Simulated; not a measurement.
# Be: energies, forces and stress near the listed structure

Aim: see how energy, forces, stress and gap of Be answer to moves of single atoms, random distortions, further strains and shifts, distortions that keep the symmetry, other functionals. Nothing is relaxed unless a step says so.

Program: an electronic-structure code. Level of theory: DFT PBEsol, scalar-relativistic, plane waves, PAW. These are calculated values, not measurements.

**1. The structure to begin with**

Symmetry: P4_2/mnm, No. 136, tetragonal system. The conventional cell has a = 3.747 Å, b = 3.747 Å, c = 2.281 Å, α = 90.00°, β = 90.00°, γ = 90.00°. Around Be (site symmetry m2m) lie 11 Be at 2.15 to 2.28 Å.

As a file:

```
CELL_PARAMETERS angstrom
3.74681 0.00000 0.00000
0.00000 3.74681 0.00000
0.00000 0.00000 2.28128
ATOMIC_POSITIONS crystal
Be 0.29741 0.29741 0.00000
Be 0.70259 0.70259 0.00000
Be 0.20259 0.79741 0.50000
Be 0.79741 0.20259 0.50000
```

The structure comes from the Materials Project (structure only).

**2. A change within the space group**

Against the listed cell: strain xx, yy, zz, yz, xz, xy = -4.9, -4.9, +4.1, +0.0, +0.0, +0.0 %; atoms moved by 0.06 Å root mean square, at most 0.06 Å.

Input file input.yaml:

```yaml
crystal:
  lattice:
    - [3.5636697317, 0.0, 0.0]
    - [0.0, 3.5636697317, 0.0]
    - [0.0, 0.0, 2.3750862336]
  atoms:
    - { symbol: Be, position: [0.3087313288, 0.3087313288, 0.0] }
    - { symbol: Be, position: [0.6912686712, 0.6912686712, 0.0] }
    - { symbol: Be, position: [0.1912686712, 0.8087313288, 0.5] }
    - { symbol: Be, position: [0.8087313288, 0.1912686712, 0.5] }
basis:
  ecutwfc: 420
kpoints:
  mp_grid: { grid: [12, 12, 18] }
hamiltonian:
  xc: pbesol
scf:
  occupations: { method: gaussian, width: 0.1 }
output:
  forces: true
  stress: true
  eigenvalues: true
```

Command:

```console
$ dft run input.yaml --threads 1 --pin off --max-ram 1331MiB --backend cpu --events-out ev --progress --plain --runs-dir out
```

Log, shortened:

```text
Warning: RAYON_NUM_THREADS=1 ignored (pool sized by the plan → 1); use --threads N
[...]
Pseudopotentials: kind: paw
Pseudopotential: Be, paw, valence charge 2, recommended cutoff 420 eV (normal), Be.paw
Functional definition: PBEsol
[...]
Crystal: 4 atoms, lattice volume = 30.163 Å³
Basis set: ecut = 420 eV, 579 PW (Γ), exchange–correlation on 48×48×32 points (8 copies of the dense FFT grid, shifted against one another)
Bands: 8, of which v1, the nominal top of the filled ones, is band 4 counted from 1 (3 counted from 0)
Symmetry: 16 space group operations
Space group: P42/mnm (ITA 136), of the structure as read, at distance tolerance 3.1e-5 Å
k-points: 280 of 2592
[...]
SCF iter   1: F=—  HF=-360.842888 eV  |F-HF|=—  |Δ(HF+E_count)|=         —  Δρ=2.24e-3  dr2=9.88e-4  ethr=1.77e-3  ⟨swp⟩=5.3  Hψ=16359  notcnv=0
[...]
SCF iter   6: F=-360.842739 eV  HF=-360.842739 eV  |F-HF|=1.14e-13  |Δ(HF+E_count)|=  5.66e-11  Δρ=1.24e-7  dr2=2.09e-12  ethr=4.97e-12  ⟨swp⟩=1.0  Hψ=6534  notcnv=0
[...]
SCF converged after 6 iterations
Free energy (F): -360.842739 eV
[...]
E sigma→0 (E₀):  -360.841737 eV
Entropy (-TS):   -0.002005 eV (-0.501 meV/atom)
Fermi energy:    8.446482 eV
[...]
--- Forces (eV/Å), atoms counted from 1 ---
  atom   1  Be    -0.85829675    -0.85829675    -0.00000000
  atom   2  Be     0.85829675     0.85829675     0.00000000
  atom   3  Be     0.85829675    -0.85829675     0.00000000
  atom   4  Be    -0.85829675     0.85829675    -0.00000000
[...]
--- Stress (GPa, compression-positive) ---
       19.598966      -0.000000       0.000000
       -0.000000      19.598966       0.000000
        0.000000       0.000000     -12.393850
  P = ⅓ Tr σ = 8.9347 GPa (89.347 kbar)
--- Band table (eV; the first three rows and the last of 280) ---
  k-point 0: bands = ["-3.0335", "3.6467", "4.4732", "7.8022", "7.8022", "15.2093", "15.3610", "15.3610"]
[...]
```

It took 2.3 s on 1 thread of an x86-64 CPU, shared host; peak memory 0.45 GiB.

**3. One atom moved**

Against the listed cell: atom 2 (Be) moved by 0.05 Å.

Input file input.yaml:

```yaml
crystal:
  lattice:
    - [3.746814, 0.0, 0.0]
    - [0.0, 3.746814, 0.0]
    - [0.0, 0.0, 2.28128]
  atoms:
    - { symbol: Be, position: [0.297408, 0.297408, 0.0] }
    - { symbol: Be, position: [0.6917988301, 0.7036755873, -0.0084689297] }
    - { symbol: Be, position: [0.202592, 0.797408, 0.5] }
    - { symbol: Be, position: [0.797408, 0.202592, 0.5] }
basis:
  ecutwfc: 420
kpoints:
  mp_grid: { grid: [10, 10, 16] }
hamiltonian:
  xc: pbesol
scf:
  occupations: { method: gaussian, width: 0.1 }
output:
  forces: true
  stress: true
  eigenvalues: true
```

Command:

```console
$ dft run input.yaml --threads 1 --pin off --max-ram 1331MiB --backend cpu --events-out ev --progress --plain --runs-dir out
```

Log, shortened:

```text
Warning: RAYON_NUM_THREADS=1 ignored (pool sized by the plan → 1); use --threads N
[...]
[... 3 set-up lines as earlier in the session ...]
[...]
Crystal: 4 atoms, lattice volume = 32.026 Å³
Basis set: ecut = 420 eV, 615 PW (Γ), exchange–correlation on 54×54×32 points (8 copies of the dense FFT grid, shifted against one another)
Bands: 8, of which v1, the nominal top of the filled ones, is band 4 counted from 1 (3 counted from 0)
Symmetry: 1 space group operations
Space group: P1 (ITA 1), of the structure as read, at distance tolerance 3.2e-5 Å
k-points: 804 of 1600 (time reversal used)
[...]
SCF iter   1: F=—  HF=-361.187060 eV  |F-HF|=—  |Δ(HF+E_count)|=         —  Δρ=1.75e-3  dr2=6.98e-4  ethr=1.77e-3  ⟨swp⟩=5.5  Hψ=46807  notcnv=0
[...]
SCF iter   6: F=-361.186826 eV  HF=-361.186826 eV  |F-HF|=1.07e-9  |Δ(HF+E_count)|=   3.10e-9  Δρ=1.17e-6  dr2=1.32e-9  ethr=1.27e-10  ⟨swp⟩=1.8  Hψ=18866  notcnv=0
[...]
SCF converged after 6 iterations
Free energy (F): -361.186826 eV
[...]
E sigma→0 (E₀):  -361.185980 eV
Entropy (-TS):   -0.001690 eV (-0.423 meV/atom)
Fermi energy:    7.786480 eV
[...]
--- Forces (eV/Å), atoms counted from 1 ---
  atom   1  Be    -0.05045731    -0.06914974    -0.01339677
  atom   2  Be     0.29327365     0.04201051     0.13129748
  atom   3  Be    -0.22248834    -0.02414599    -0.05994159
  atom   4  Be    -0.02032687     0.05128501    -0.05795962
[...]
--- Stress (GPa, compression-positive) ---
        0.391135      -0.112946      -0.083473
       -0.112946      -1.204575      -0.152097
       -0.083473      -0.152097      -2.048542
  P = ⅓ Tr σ = -0.9540 GPa (-9.540 kbar)
--- Band table (eV; the first three rows and the last of 804) ---
  k-point 0: bands = ["-3.2761", "2.8873", "3.4865", "6.7527", "6.8814", "12.7141", "12.8144", "15.1766"]
[...]
```

Run time: 12 s. Hardware: 1 thread of an x86-64 CPU, shared host; peak memory 0.69 GiB.

**4. A distortion that keeps the symmetry**

The change: strain xx, yy, zz, yz, xz, xy = +5.0, +5.0, -4.0, +0.0, +0.0, +0.0 %; atoms moved by 0.15 Å root mean square, at most 0.15 Å.

Input file input.yaml:

```yaml
crystal:
  lattice:
    - [3.9344544451, 0.0, 0.0]
    - [0.0, 3.9344544451, 0.0]
    - [0.0, 0.0, 2.1902113024]
  atoms:
    - { symbol: Be, position: [0.269099678, 0.269099678, 0.0] }
    - { symbol: Be, position: [0.730900322, 0.730900322, 0.0] }
    - { symbol: Be, position: [0.230900322, 0.769099678, 0.5] }
    - { symbol: Be, position: [0.769099678, 0.230900322, 0.5] }
basis:
  ecutwfc: 420
kpoints:
  mp_grid: { grid: [12, 12, 18] }
hamiltonian:
  xc: pbesol
scf:
  occupations: { method: gaussian, width: 0.1 }
output:
  forces: true
  stress: true
  eigenvalues: true
```

Command:

```console
$ dft run input.yaml --threads 1 --pin off --max-ram 1331MiB --backend cpu --events-out ev --progress --plain --runs-dir out
```

Log, shortened:

```text
Warning: RAYON_NUM_THREADS=1 ignored (pool sized by the plan → 1); use --threads N
[...]
[... 3 set-up lines as earlier in the session ...]
[...]
Crystal: 4 atoms, lattice volume = 33.904 Å³
Basis set: ecut = 420 eV, 663 PW (Γ), exchange–correlation on 54×54×30 points (8 copies of the dense FFT grid, shifted against one another)
Bands: 8, of which v1, the nominal top of the filled ones, is band 4 counted from 1 (3 counted from 0)
[... 1 set-up line as earlier in the session ...]
Space group: P42/mnm (ITA 136), of the structure as read, at distance tolerance 3.2e-5 Å
k-points: 280 of 2592
[...]
SCF iter   1: F=—  HF=-360.729844 eV  |F-HF|=—  |Δ(HF+E_count)|=         —  Δρ=1.31e-3  dr2=3.48e-4  ethr=1.77e-3  ⟨swp⟩=5.3  Hψ=16326  notcnv=0
[...]
SCF iter   6: F=-360.729705 eV  HF=-360.729705 eV  |F-HF|=1.14e-13  |Δ(HF+E_count)|=  5.63e-11  Δρ=4.52e-8  dr2=3.39e-13  ethr=1.64e-12  ⟨swp⟩=1.0  Hψ=6701  notcnv=0
[...]
SCF converged after 6 iterations
Free energy (F): -360.729705 eV
[...]
E sigma→0 (E₀):  -360.728618 eV
Entropy (-TS):   -0.002173 eV (-0.543 meV/atom)
Fermi energy:    7.378154 eV
[...]
--- Forces (eV/Å), atoms counted from 1 ---
  atom   1  Be     0.34620348     0.34620348     0.00000000
  atom   2  Be    -0.34620348    -0.34620348     0.00000000
  atom   3  Be    -0.34620348     0.34620348     0.00000000
  atom   4  Be     0.34620348    -0.34620348     0.00000000
[...]
--- Stress (GPa, compression-positive) ---
      -14.571532       0.000000       0.000000
        0.000000     -14.571532       0.000000
        0.000000       0.000000      14.883832
  P = ⅓ Tr σ = -4.7531 GPa (-47.531 kbar)
--- Band table (eV; the first three rows and the last of 280) ---
  k-point 0: bands = ["-3.4767", "2.3134", "2.4078", "6.3604", "6.3604", "9.6780", "9.6780", "14.9731"]
[...]
```

Wall time 3.9 s (1 thread of an x86-64 CPU, shared host); peak memory 0.44 GiB.

**5. A single atom displaced**

Against the listed cell: atom 1 (Be) moved by 0.04 Å.

Input file input.yaml:

```yaml
crystal:
  lattice:
    - [3.746814, 0.0, 0.0]
    - [0.0, 3.746814, 0.0]
    - [0.0, 0.0, 2.28128]
  atoms:
    - { symbol: Be, position: [0.2881387915, 0.3039709092, -0.0064086828] }
    - { symbol: Be, position: [0.702592, 0.702592, 0.0] }
    - { symbol: Be, position: [0.202592, 0.797408, 0.5] }
    - { symbol: Be, position: [0.797408, 0.202592, 0.5] }
basis:
  ecutwfc: 420
kpoints:
  mp_grid: { grid: [10, 10, 16] }
hamiltonian:
  xc: pbesol
scf:
  occupations: { method: gaussian, width: 0.1 }
output:
  forces: true
  stress: true
  eigenvalues: true
```

Command:

```console
$ dft run input.yaml --threads 1 --pin off --max-ram 1331MiB --backend cpu --events-out ev --progress --plain --runs-dir out
```

Log, shortened:

```text
Warning: RAYON_NUM_THREADS=1 ignored (pool sized by the plan → 1); use --threads N
[...]
[... 3 set-up lines as earlier in the session ...]
[...]
Crystal: 4 atoms, lattice volume = 32.026 Å³
Basis set: ecut = 420 eV, 615 PW (Γ), exchange–correlation on 54×54×32 points (8 copies of the dense FFT grid, shifted against one another)
Bands: 8, of which v1, the nominal top of the filled ones, is band 4 counted from 1 (3 counted from 0)
[... 2 set-up lines as earlier in the session ...]
k-points: 804 of 1600 (time reversal used)
[...]
SCF iter   1: F=—  HF=-361.188512 eV  |F-HF|=—  |Δ(HF+E_count)|=         —  Δρ=1.75e-3  dr2=6.92e-4  ethr=1.77e-3  ⟨swp⟩=5.5  Hψ=46777  notcnv=0
[...]
SCF iter   6: F=-361.188281 eV  HF=-361.188281 eV  |F-HF|=7.78e-10  |Δ(HF+E_count)|=   2.58e-9  Δρ=9.96e-7  dr2=9.54e-10  ethr=1.02e-10  ⟨swp⟩=1.5  Hψ=18831  notcnv=0
[...]
SCF converged after 6 iterations
Free energy (F): -361.188281 eV
[...]
E sigma→0 (E₀):  -361.187378 eV
Entropy (-TS):   -0.001808 eV (-0.452 meV/atom)
Fermi energy:    7.811638 eV
[...]
--- Forces (eV/Å), atoms counted from 1 ---
  atom   1  Be     0.19740394    -0.12457621     0.10205325
  atom   2  Be     0.00306881    -0.02278759    -0.01132049
  atom   3  Be     0.00822377     0.15760316    -0.04598726
  atom   4  Be    -0.20869815    -0.01023923    -0.04474593
[...]
--- Stress (GPa, compression-positive) ---
       -1.725948       0.038433       0.141168
        0.038433       0.236473       0.073491
        0.141168       0.073491      -1.654223
  P = ⅓ Tr σ = -1.0479 GPa (-10.479 kbar)
--- Band table (eV; the first three rows and the last of 804) ---
  k-point 0: bands = ["-3.2763", "2.8935", "3.4542", "6.7920", "6.9371", "12.6088", "12.7485", "15.2653"]
[...]
```

Wall time 12 s (1 thread of an x86-64 CPU, shared host); peak memory 0.7 GiB.

Sizes of the forces (eV/Å): Be1 0.25, Be2 0.03, Be3 0.16, Be4 0.21.

**6. A distortion that keeps the symmetry**

The change: strain xx, yy, zz, yz, xz, xy = +3.5, +3.5, +0.5, +0.0, +0.0, +0.0 %; atoms moved by 0.06 Å root mean square, at most 0.06 Å.

Input file input.yaml:

```yaml
crystal:
  lattice:
    - [3.8794886837, 0.0, 0.0]
    - [0.0, 3.8794886837, 0.0]
    - [0.0, 0.0, 2.2936217248]
  atoms:
    - { symbol: Be, position: [0.3087313288, 0.3087313288, 0.0] }
    - { symbol: Be, position: [0.6912686712, 0.6912686712, 0.0] }
    - { symbol: Be, position: [0.1912686712, 0.8087313288, 0.5] }
    - { symbol: Be, position: [0.8087313288, 0.1912686712, 0.5] }
basis:
  ecutwfc: 420
kpoints:
  mp_grid: { grid: [12, 12, 18] }
hamiltonian:
  xc: pbesol
scf:
  occupations: { method: gaussian, width: 0.1 }
output:
  forces: true
  stress: true
  eigenvalues: true
```

Command:

```console
$ dft run input.yaml --threads 1 --pin off --max-ram 1331MiB --backend cpu --events-out ev --progress --plain --runs-dir out
```

Log, shortened:

```text
Warning: RAYON_NUM_THREADS=1 ignored (pool sized by the plan → 1); use --threads N
[...]
[... 3 set-up lines as earlier in the session ...]
[...]
Crystal: 4 atoms, lattice volume = 34.520 Å³
Basis set: ecut = 420 eV, 671 PW (Γ), exchange–correlation on 54×54×32 points (8 copies of the dense FFT grid, shifted against one another)
Bands: 8, of which v1, the nominal top of the filled ones, is band 4 counted from 1 (3 counted from 0)
[... 1 set-up line as earlier in the session ...]
Space group: P42/mnm (ITA 136), of the structure as read, at distance tolerance 3.3e-5 Å
k-points: 280 of 2592
[...]
SCF iter   1: F=—  HF=-361.077039 eV  |F-HF|=—  |Δ(HF+E_count)|=         —  Δρ=1.52e-3  dr2=5.37e-4  ethr=1.77e-3  ⟨swp⟩=5.5  Hψ=16383  notcnv=0
[...]
SCF iter   6: F=-361.076889 eV  HF=-361.076889 eV  |F-HF|=1.14e-13  |Δ(HF+E_count)|=  1.68e-11  Δρ=5.92e-8  dr2=5.73e-13  ethr=1.00e-12  ⟨swp⟩=1.0  Hψ=6704  notcnv=0
[...]
SCF converged after 6 iterations
Free energy (F): -361.076889 eV
[...]
E sigma→0 (E₀):  -361.075884 eV
Entropy (-TS):   -0.002011 eV (-0.503 meV/atom)
Fermi energy:    7.068149 eV
[...]
--- Forces (eV/Å), atoms counted from 1 ---
  atom   1  Be    -0.27893620    -0.27893620     0.00000000
  atom   2  Be     0.27893620     0.27893620     0.00000000
  atom   3  Be     0.27893620    -0.27893620     0.00000000
  atom   4  Be    -0.27893620     0.27893620     0.00000000
[...]
--- Stress (GPa, compression-positive) ---
       -8.114730       0.000000       0.000000
        0.000000      -8.114730       0.000000
        0.000000       0.000000      -7.604913
  P = ⅓ Tr σ = -7.9448 GPa (-79.448 kbar)
--- Band table (eV; the first three rows and the last of 280) ---
  k-point 0: bands = ["-3.5401", "2.3177", "3.2029", "5.6045", "5.6045", "11.9618", "11.9618", "13.3911"]
[...]
```

Wall time 3.2 s (1 thread of an x86-64 CPU, shared host); peak memory 0.47 GiB.

**7. Another functional, on a distorted cell: PBE**

What differs from the listed cell: strain xx, yy, zz, yz, xz, xy = +0.2, +0.2, +3.2, +0.0, +0.0, +0.0 %; atoms moved by 0.10 Å root mean square, at most 0.10 Å.

Input file input.yaml:

```yaml
crystal:
  lattice:
    - [3.7525091573, 0.0, 0.0]
    - [0.0, 3.7525091573, 0.0]
    - [0.0, 0.0, 2.3531859456]
  atoms:
    - { symbol: Be, position: [0.2785357853, 0.2785357853, 0.0] }
    - { symbol: Be, position: [0.7214642147, 0.7214642147, 0.0] }
    - { symbol: Be, position: [0.2214642147, 0.7785357853, 0.5] }
    - { symbol: Be, position: [0.7785357853, 0.2214642147, 0.5] }
basis:
  ecutwfc: 420
kpoints:
  mp_grid: { grid: [12, 12, 18] }
hamiltonian:
  xc: pbe
scf:
  occupations: { method: gaussian, width: 0.1 }
output:
  forces: true
  stress: true
  eigenvalues: true
```

Command:

```console
$ dft run input.yaml --threads 1 --pin off --max-ram 1331MiB --backend cpu --events-out ev --progress --plain --runs-dir out
```

Log, shortened:

```text
Warning: RAYON_NUM_THREADS=1 ignored (pool sized by the plan → 1); use --threads N
[...]
[... 2 set-up lines as earlier in the session ...]
Functional definition: PBE
[...]
Crystal: 4 atoms, lattice volume = 33.136 Å³
Basis set: ecut = 420 eV, 639 PW (Γ), exchange–correlation on 54×54×32 points (8 copies of the dense FFT grid, shifted against one another)
Bands: 8, of which v1, the nominal top of the filled ones, is band 4 counted from 1 (3 counted from 0)
[... 2 set-up lines as earlier in the session ...]
k-points: 280 of 2592
[...]
SCF iter   1: F=—  HF=-370.739969 eV  |F-HF|=—  |Δ(HF+E_count)|=         —  Δρ=1.17e-3  dr2=2.76e-4  ethr=1.77e-3  ⟨swp⟩=5.3  Hψ=16042  notcnv=0
[...]
SCF iter   6: F=-370.740099 eV  HF=-370.740099 eV  |F-HF|=2.27e-13  |Δ(HF+E_count)|=  3.76e-11  Δρ=2.54e-8  dr2=2.21e-13  ethr=1.00e-12  ⟨swp⟩=1.0  Hψ=5679  notcnv=0
[...]
SCF converged after 6 iterations
Free energy (F): -370.740099 eV
[...]
E sigma→0 (E₀):  -370.738804 eV
Entropy (-TS):   -0.002591 eV (-0.648 meV/atom)
Fermi energy:    7.844845 eV
[...]
--- Forces (eV/Å), atoms counted from 1 ---
  atom   1  Be     0.25123101     0.25123101     0.00000000
  atom   2  Be    -0.25123101    -0.25123101     0.00000000
  atom   3  Be    -0.25123101     0.25123101     0.00000000
  atom   4  Be     0.25123101    -0.25123101     0.00000000
[...]
--- Stress (GPa, compression-positive) ---
       -4.870167       0.000000       0.000000
        0.000000      -4.870167       0.000000
        0.000000       0.000000      -3.938320
  P = ⅓ Tr σ = -4.5596 GPa (-45.596 kbar)
--- Band table (eV; the first three rows and the last of 280) ---
  k-point 0: bands = ["-3.3933", "2.9289", "3.1347", "7.2936", "7.2936", "11.6492", "11.6492", "15.6477"]
[...]
```

Wall time 2.6 s (1 thread of an x86-64 CPU, shared host); peak memory 0.47 GiB.

**8. Random moves and strain, cell strained**

Against the listed cell: strain xx, yy, zz, yz, xz, xy = +4.0, +5.1, +3.6, -1.0, +0.4, +0.4 %; atoms moved by 0.15 Å root mean square, at most 0.20 Å.

Input file input.yaml:

```yaml
crystal:
  lattice:
    - [3.8950379618, 0.0167107904, 0.0165234497]
    - [0.0167107904, 3.9371896193, -0.03746814]
    - [0.0100604448, -0.0228128, 2.363862336]
  atoms:
    - { symbol: Be, position: [0.2964525216, 0.2508137469, 0.0386668888] }
    - { symbol: Be, position: [0.7323506163, 0.7311309133, 0.0144787137] }
    - { symbol: Be, position: [0.1695986355, 0.8087910043, 0.4616224225] }
    - { symbol: Be, position: [0.8015982267, 0.2092643355, 0.485231975] }
basis:
  ecutwfc: 420
kpoints:
  mp_grid: { grid: [10, 10, 16] }
hamiltonian:
  xc: pbesol
scf:
  occupations: { method: gaussian, width: 0.1 }
output:
  forces: true
  stress: true
  eigenvalues: true
```

Command:

```console
$ dft run input.yaml --threads 1 --pin off --max-ram 1331MiB --backend cpu --events-out ev --progress --plain --runs-dir out
```

Log, shortened:

```text
Warning: RAYON_NUM_THREADS=1 ignored (pool sized by the plan → 1); use --threads N
[...]
[... 3 set-up lines as earlier in the session ...]
[...]
Crystal: 4 atoms, lattice volume = 36.246 Å³
Basis set: ecut = 420 eV, 701 PW (Γ), exchange–correlation on 54×54×32 points (8 copies of the dense FFT grid, shifted against one another)
Bands: 8, of which v1, the nominal top of the filled ones, is band 4 counted from 1 (3 counted from 0)
[... 1 set-up line as earlier in the session ...]
Space group: P1 (ITA 1), of the structure as read, at distance tolerance 3.3e-5 Å
k-points: 804 of 1600 (time reversal used)
[...]
SCF iter   1: F=—  HF=-360.597450 eV  |F-HF|=—  |Δ(HF+E_count)|=         —  Δρ=1.52e-3  dr2=7.76e-4  ethr=1.77e-3  ⟨swp⟩=5.3  Hψ=46944  notcnv=0
[...]
SCF iter   6: F=-360.597340 eV  HF=-360.597340 eV  |F-HF|=2.22e-9  |Δ(HF+E_count)|=   3.48e-8  Δρ=1.49e-6  dr2=1.81e-9  ethr=3.10e-10  ⟨swp⟩=1.9  Hψ=20519  notcnv=0
[...]
SCF converged after 6 iterations
Free energy (F): -360.597340 eV
[...]
E sigma→0 (E₀):  -360.596163 eV
Entropy (-TS):   -0.002354 eV (-0.589 meV/atom)
Fermi energy:    6.677667 eV
[...]
--- Forces (eV/Å), atoms counted from 1 ---
  atom   1  Be     0.44033159     0.98921834    -0.80530338
  atom   2  Be    -1.43530475    -0.64793711    -0.52689231
  atom   3  Be     1.10891687    -0.76199702     0.86797094
  atom   4  Be    -0.11393318     0.42070205     0.46422233
[...]
--- Stress (GPa, compression-positive) ---
       -4.780174       2.001329       0.042271
        2.001329     -13.452294       0.873988
        0.042271       0.873988      -9.034181
  P = ⅓ Tr σ = -9.0889 GPa (-90.889 kbar)
--- Band table (eV; the first three rows and the last of 804) ---
  k-point 0: bands = ["-3.7467", "2.2037", "2.6750", "5.2588", "6.1164", "10.3316", "10.9905", "13.9774"]
[...]
```

It took 16 s on 1 thread of an x86-64 CPU, shared host; peak memory 0.73 GiB.

Sizes of the forces (eV/Å): Be1 1.35, Be2 1.66, Be3 1.60, Be4 0.64.

(Continued in part 2 of 2.)
